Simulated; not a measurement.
# GeAsH3+ (quartet): one geometry, many settings

Aim: run GeAsH3+ (quartet) at one geometry under a spread of methods and options, and see what each costs and gives.

The runs use an electronic-structure code, Gaussian basis; the settings change from run to run.

22 further runs of the same task are left out: 9 that didn't finish, 13 set aside as unsound or not needed. Runs told in other sessions of the task aren't counted.

## 1. The geometry

The geometry is a PBE0/def2-TZVP stationary point (not a proven minimum) of the parent state, kept for this charge and spin. No spin-orbit coupling is included. The filled d shell of Ge, As may be among the frozen orbitals whatever the setting's name suggests.

5 atoms, charge 1, spin multiplicity 4.

Atoms are counted from 1 here; the program's logs count them from 0.

Bond lengths: Ge1–As2 2.423 Å, Ge1–H3 1.552 Å, Ge1–H4 1.552 Å, As2–H5 1.526 Å. Angles: As2–Ge1–H3 109.8°, As2–Ge1–H4 109.8°, H3–Ge1–H4 106.6°, Ge1–As2–H5 93.8°.

## 2. CCSD(T) on ROHF/STO-3G

Contents of in.yaml:

```yaml
crystal:
  periodic: [false, false, false]
  atoms:
    - {symbol: Ge, position_ang: [0.000000, -0.056595, 1.214134]}
    - {symbol: As, position_ang: [0.000000, 0.056163, -1.206338]}
    - {symbol: H, position_ang: [-1.244560, 0.682142, 1.773873]}
    - {symbol: H, position_ang: [1.244554, 0.682153, 1.773873]}
    - {symbol: H, position_ang: [0.000006, -1.460284, -1.378912]}
basis:
  gaussian: {orbitals: STO-3G}
total_charge: 1
magnetization: {spin_polarized: false, initial_magnetization: 3}
correlation: {method: ccsd_t, electrons: outside_noble_gas, diis_vectors: 4}
accuracy: high
output: {forces: true}
```

Command:

```bash
$ dft run in.yaml --threads 1 --pin off --events-out ev --progress --plain --max-ram 2393MiB
```

Standard output, shortened:

```text
Functional definition: HF
  name "HF"
  cite "Fock, Z. Phys. 61, 126 (1930) doi:10.1007/BF01340294"
  parent pbe
[...]
525 factors; integrals over basis functions are off by at most 6.3e-9 eV
[...]
mean field -115988.99864603 eV, -4262.5170800745 hartree, gradient 3.0e-8 eV, S^2 3.750000; 1 other end points of the search recorded, 0 dependent functions left out
determinant -115988.99864603 eV, -4262.5170800745 hartree, with singles and doubles -115990.87885990 eV, -4262.5861766600 hartree
determinant -115985.99394672 eV, -4262.4066594116 hartree, with singles and doubles -115988.07116102 eV, -4262.4829956290 hartree
28 core orbitals not correlated, not the lowest: weight in the atoms' cores, before any rotation towards them, 0.832 or more for the frozen orbitals, at most 0.242 for the correlated occupied ones
reference -115988.99864603 eV, -4262.5170800745 hartree; 7, 4 occupied and 4, 7 virtual orbitals, 525 factors
second order -1.17631770 eV of doubles, -0.01469954 eV of singles
cycle   1  -1.88043916 eV  change   -2.3e-4 eV  update   5.7e-4
[...]
cycle  19  -1.88061425 eV  change   6.7e-10 eV  update   1.0e-9
perturbative correction -0.01696218 eV, -0.0006233485 hartree
[...]
Total energy: -115990.89622246 eV, -4262.5868147220 hartree
Atom 0 at     0.000000    -0.056595     1.214134 Å, force    -0.000008     1.894484     2.660138 eV/Å
Atom 1 at     0.000000     0.056163    -1.206338 Å, force     0.000004    -0.984103    -0.016210 eV/Å
Atom 2 at    -1.244560     0.682142     1.773873 Å, force     0.829786    -0.770988    -0.893450 eV/Å
Atom 3 at     1.244554     0.682153     1.773873 Å, force    -0.829780    -0.770995    -0.893450 eV/Å
Atom 4 at     0.000006    -1.460284    -1.378912 Å, force    -0.000003     0.631601    -0.857028 eV/Å
Dipole moment:     0.000000    -0.088390    -0.410859 e Å
```

It took 2 s on 1 thread of Arm Neoverse V2, shared host.

From the report: correlation -1.8976 eV; T1 0.013; largest double amplitude 0.07.

## 3. CASCI(7,6)/STO-3G

in.yaml, as its differences from that of step 2:

```diff
@@ -12,4 +12,4 @@
 magnetization: {spin_polarized: false, initial_magnetization: 3}
-correlation: {method: ccsd_t, electrons: outside_noble_gas, diis_vectors: 4}
-accuracy: high
-output: {forces: true}
+hamiltonian: {pseudopotentials: {relativity: none}}
+correlation: {active_space: {window: {electrons: 7, orbitals: 6}, fixed_orbitals: true}}
+scf: {lower_state_search: off}
```

Same command.

Standard output:

```text
Functional definition: HF
  name "HF"
  cite "Fock, Z. Phys. 61, 126 (1930) doi:10.1007/BF01340294"
  parent pbe
  exchange = exact_x
  correlation = 0
these checks for a lower state are left out or cut short: stability, starts, cluster_reference, orbital_swaps, neighbouring_geometries, increment
392 factors; integrals over basis functions are off by at most 3.2e-5 eV
mean field evaluation 1: about -115988.3514 eV, gradient 6.2e0 eV
mean field evaluation 2: about -115988.3565 eV, gradient 6.2e0 eV
mean field evaluation 4: about -115988.9891 eV, gradient 5.7e-1 eV
mean field evaluation 8: about -115988.9985 eV, gradient 2.5e-6 eV
mean field -115988.99845607 eV, -4262.5170730938 hartree, gradient 3.0e-6 eV, S^2 3.750000; 0 other end points of the search recorded, 0 dependent functions left out
reference -115988.99845607 eV, -4262.5170730938 hartree; 35, 32 occupied and 4, 7 virtual orbitals, 392 factors
state -115989.12162848 eV, -4262.5215995963 hartree
Total energy: -115989.12162848 eV, -4262.5215995963 hartree
Checks for a lower state left out: stability, starts, cluster_reference, orbital_swaps, neighbouring_geometries, increment
```

Wall time 0.24 s (1 thread of Arm Neoverse V2, shared host).

From the report: 46 determinants; active occupations 2.00, 1.99, 1.00, 1.00, 1.00, 0.01.

## 4. MP2 on ROHF/cc-pVDZ

in.yaml, as its differences from that of step 3:

```diff
@@ -9,3 +9,3 @@
 basis:
-  gaussian: {orbitals: STO-3G}
+  gaussian: {orbitals: cc-pVDZ}
 total_charge: 1
@@ -13,3 +13,4 @@
 hamiltonian: {pseudopotentials: {relativity: none}}
-correlation: {active_space: {window: {electrons: 7, orbitals: 6}, fixed_orbitals: true}}
+correlation: {method: mp2, electrons: outside_noble_gas}
 scf: {lower_state_search: off}
+output: {forces: true}
```

Same command.

Standard output, shortened:

```text
Functional definition: HF
  name "HF"
  cite "Fock, Z. Phys. 61, 126 (1930) doi:10.1007/BF01340294"
  parent pbe
[...]
786 factors; integrals over basis functions are off by at most 1.3e-3 eV
[...]
mean field -117305.22751458 eV, -4310.8875988217 hartree, gradient 2.7e-6 eV, S^2 3.750000; 0 other end points of the search recorded, 0 dependent functions left out
28 core orbitals not correlated: weight in the atoms' cores, before any rotation towards them, 1.000 or more for the frozen orbitals, at most 0.000 for the correlated occupied ones
reference -117305.22751458 eV, -4310.8875988217 hartree; 7, 4 occupied and 34, 37 virtual orbitals, 786 factors
second order -4.01758009 eV of doubles, -0.08025418 eV of singles
[...]
Total energy: -117309.32534885 eV, -4311.0381914536 hartree
Atom 0 at     0.000000    -0.056595     1.214134 Å, force    -0.000003     0.661357     2.850091 eV/Å
Atom 1 at     0.000000     0.056163    -1.206338 Å, force     0.000002    -0.366488    -1.168695 eV/Å
Atom 2 at    -1.244560     0.682142     1.773873 Å, force    -0.197029    -0.283741    -0.552139 eV/Å
Atom 3 at     1.244554     0.682153     1.773873 Å, force     0.197031    -0.283739    -0.552139 eV/Å
Atom 4 at     0.000006    -1.460284    -1.378912 Å, force    -0.000001     0.272611    -0.577119 eV/Å
Dipole moment:     0.000000    -0.053322    -0.145416 e Å
Checks for a lower state left out: starts, cluster_reference, orbital_swaps, neighbouring_geometries, increment
```

Run time: 4 s. Hardware: 1 thread of Arm Neoverse V2, shared host.

## 5. CCSD on UHF/STO-3G

Contents of in.yaml:

```yaml
crystal:
  periodic: [false, false, false]
  atoms:
    - {symbol: Ge, position_ang: [0.000000, -0.056595, 1.214134]}
    - {symbol: As, position_ang: [0.000000, 0.056163, -1.206338]}
    - {symbol: H, position_ang: [-1.244560, 0.682142, 1.773873]}
    - {symbol: H, position_ang: [1.244554, 0.682153, 1.773873]}
    - {symbol: H, position_ang: [0.000006, -1.460284, -1.378912]}
basis:
  gaussian: {orbitals: STO-3G, fitting: {mean_field: def2-universal-jkfit}, point_charges: [{charge: -1.00, position_ang: [4.304, 0.557, -0.112]}]}
total_charge: 1
magnetization: {spin_polarized: true, initial_magnetization: 3}
correlation: {method: ccsd, electrons: outside_noble_gas}
```

The command is unchanged.

Standard output, shortened:

```text
Functional definition: HF
  name "HF"
  cite "Fock, Z. Phys. 61, 126 (1930) doi:10.1007/BF01340294"
  parent pbe
[...]
586 factors; integrals over basis functions are off by at most 1.7e-2 eV
[...]
mean field -115992.24233447 eV, -4262.6362834260 hartree, gradient 2.5e-6 eV, S^2 3.759624; 1 other end points of the search recorded, 0 dependent functions left out
determinant -115992.24233447 eV, -4262.6362834260 hartree, with singles and doubles -115994.08250697 eV, -4262.7039085182 hartree
determinant -115988.78786175 eV, -4262.5093338951 hartree, with singles and doubles -115991.25158219 eV, -4262.5998739512 hartree
28 core orbitals not correlated, not the lowest: weight in the atoms' cores, before any rotation towards them, 0.831 or more for the frozen orbitals, at most 0.256 for the correlated occupied ones
reference -115992.24233447 eV, -4262.6362834260 hartree; 7, 4 occupied and 4, 7 virtual orbitals, 586 factors
second order -1.16831430 eV of doubles, -0.00000000 eV of singles
cycle   1  -1.84029999 eV  change   -1.3e-4 eV  update   3.8e-4
[...]
cycle   6  -1.84046469 eV  change   -1.2e-5 eV  update   8.6e-6
Total energy: -115994.08279916 eV, -4262.7039192558 hartree
```

Run time: 1.5 s. Hardware: 1 thread of Arm Neoverse V2, shared host.

From the report: ⟨S²⟩ of the determinant 3.760 (pure quartet: 3.75); correlation -1.8405 eV; T1 0.008; largest double amplitude 0.06.

## 6. NEVPT2(3,6)/cc-pVDZ

Contents of in.yaml:

```yaml
crystal:
  periodic: [false, false, false]
  atoms:
    - {symbol: Ge, position_ang: [0.000000, -0.056595, 1.214134]}
    - {symbol: As, position_ang: [0.000000, 0.056163, -1.206338]}
    - {symbol: H, position_ang: [-1.244560, 0.682142, 1.773873]}
    - {symbol: H, position_ang: [1.244554, 0.682153, 1.773873]}
    - {symbol: H, position_ang: [0.000006, -1.460284, -1.378912]}
basis:
  gaussian: {orbitals: cc-pVDZ}
total_charge: 1
magnetization: {spin_polarized: false, initial_magnetization: 3}
correlation: {method: sc_nevpt2, electrons: outside_noble_gas, active_space: {window: {electrons: 3, orbitals: 6}, states: [{multiplicity: 4, weights: [1, 1, 1]}]}}
output: {forces: true}
```

The command is unchanged.

Standard output, shortened:

```text
Functional definition: HF
  name "HF"
  cite "Fock, Z. Phys. 61, 126 (1930) doi:10.1007/BF01340294"
  parent pbe
[...]
1395 factors; integrals over basis functions are off by at most 1.5e-7 eV
[...]
mean field -117305.22766016 eV, -4310.8876041717 hartree, gradient 1.4e-6 eV, S^2 3.750000; 0 other end points of the search recorded, 0 dependent functions left out
reference -117305.22766016 eV, -4310.8876041717 hartree; 35, 32 occupied and 34, 37 virtual orbitals, 1395 factors
state -117305.14782859 eV, -4310.8846704158 hartree
state -117299.83899633 eV, -4310.6895744287 hartree
state -117298.76560780 eV, -4310.6501281276 hartree
state -117305.14782859 eV, -4310.8846704158 hartree; corrected -117309.39495409 eV, -4311.0407493990 hartree
state -117299.83899633 eV, -4310.6895744287 hartree; corrected -117304.39212692 eV, -4310.8568988915 hartree
state -117298.76560780 eV, -4310.6501281276 hartree; corrected -117303.08611408 eV, -4310.8089038049 hartree
[...]
Total energy: -117305.62439836 eV, -4310.9021840318 hartree
Atom 0 at     0.000000    -0.056595     1.214134 Å, force    -0.000006     1.294721     5.206773 eV/Å
Atom 1 at     0.000000     0.056163    -1.206338 Å, force     0.000001    -0.146457    -4.542046 eV/Å
Atom 2 at    -1.244560     0.682142     1.773873 Å, force    -0.340937    -0.626897    -0.243147 eV/Å
Atom 3 at     1.244554     0.682153     1.773873 Å, force     0.340943    -0.626894    -0.243148 eV/Å
Atom 4 at     0.000006    -1.460284    -1.378912 Å, force    -0.000001     0.105527    -0.178432 eV/Å
Dipole moment:     0.000000    -0.081822    -0.220461 e Å
```

Run time: 32 s. Hardware: 1 thread of Arm Neoverse V2, shared host; peak memory 0.36 GiB.

From the report: 10 determinants; active occupations (of the averaged states) 1.00, 0.67, 0.67, 0.64, 0.03, 0.00.

## 7. The runs in one table

```tsv
level	correlated	functions	energy (eV)	time
CCSD(T) on ROHF/STO-3G	outside noble gas	39	-115990.8962	2 s
CASCI(7,6)/STO-3G		39	-115989.1216	0.24 s
MP2 on ROHF/cc-pVDZ	outside noble gas	69	-117309.3253	4 s
CCSD on UHF/STO-3G (beside a point charge)	outside noble gas	39	-115994.0828	1.5 s
NEVPT2(3,6)/cc-pVDZ (mean of several states)	outside noble gas	69	-117305.6244	32 s
```

## 8. Outcome

```
quantity                                               value
    runs                                                   5
quickest                           CASCI(7,6)/STO-3G, 0.24 s
 slowest  NEVPT2(3,6)/cc-pVDZ (mean of several states), 32 s
```

Total energies in different bases, with other cores or another treatment of relativity can't be set against each other. «valence» and «outside noble gas» are the program's key words; the logs give how many orbitals each freezes, and for Ga to Kr the 3d shell needn't follow the word's plain sense. NEVPT2(3,6)/cc-pVDZ (mean of several states) took 131 times as long as CASCI(7,6)/STO-3G; the jobs differ in more than the method.
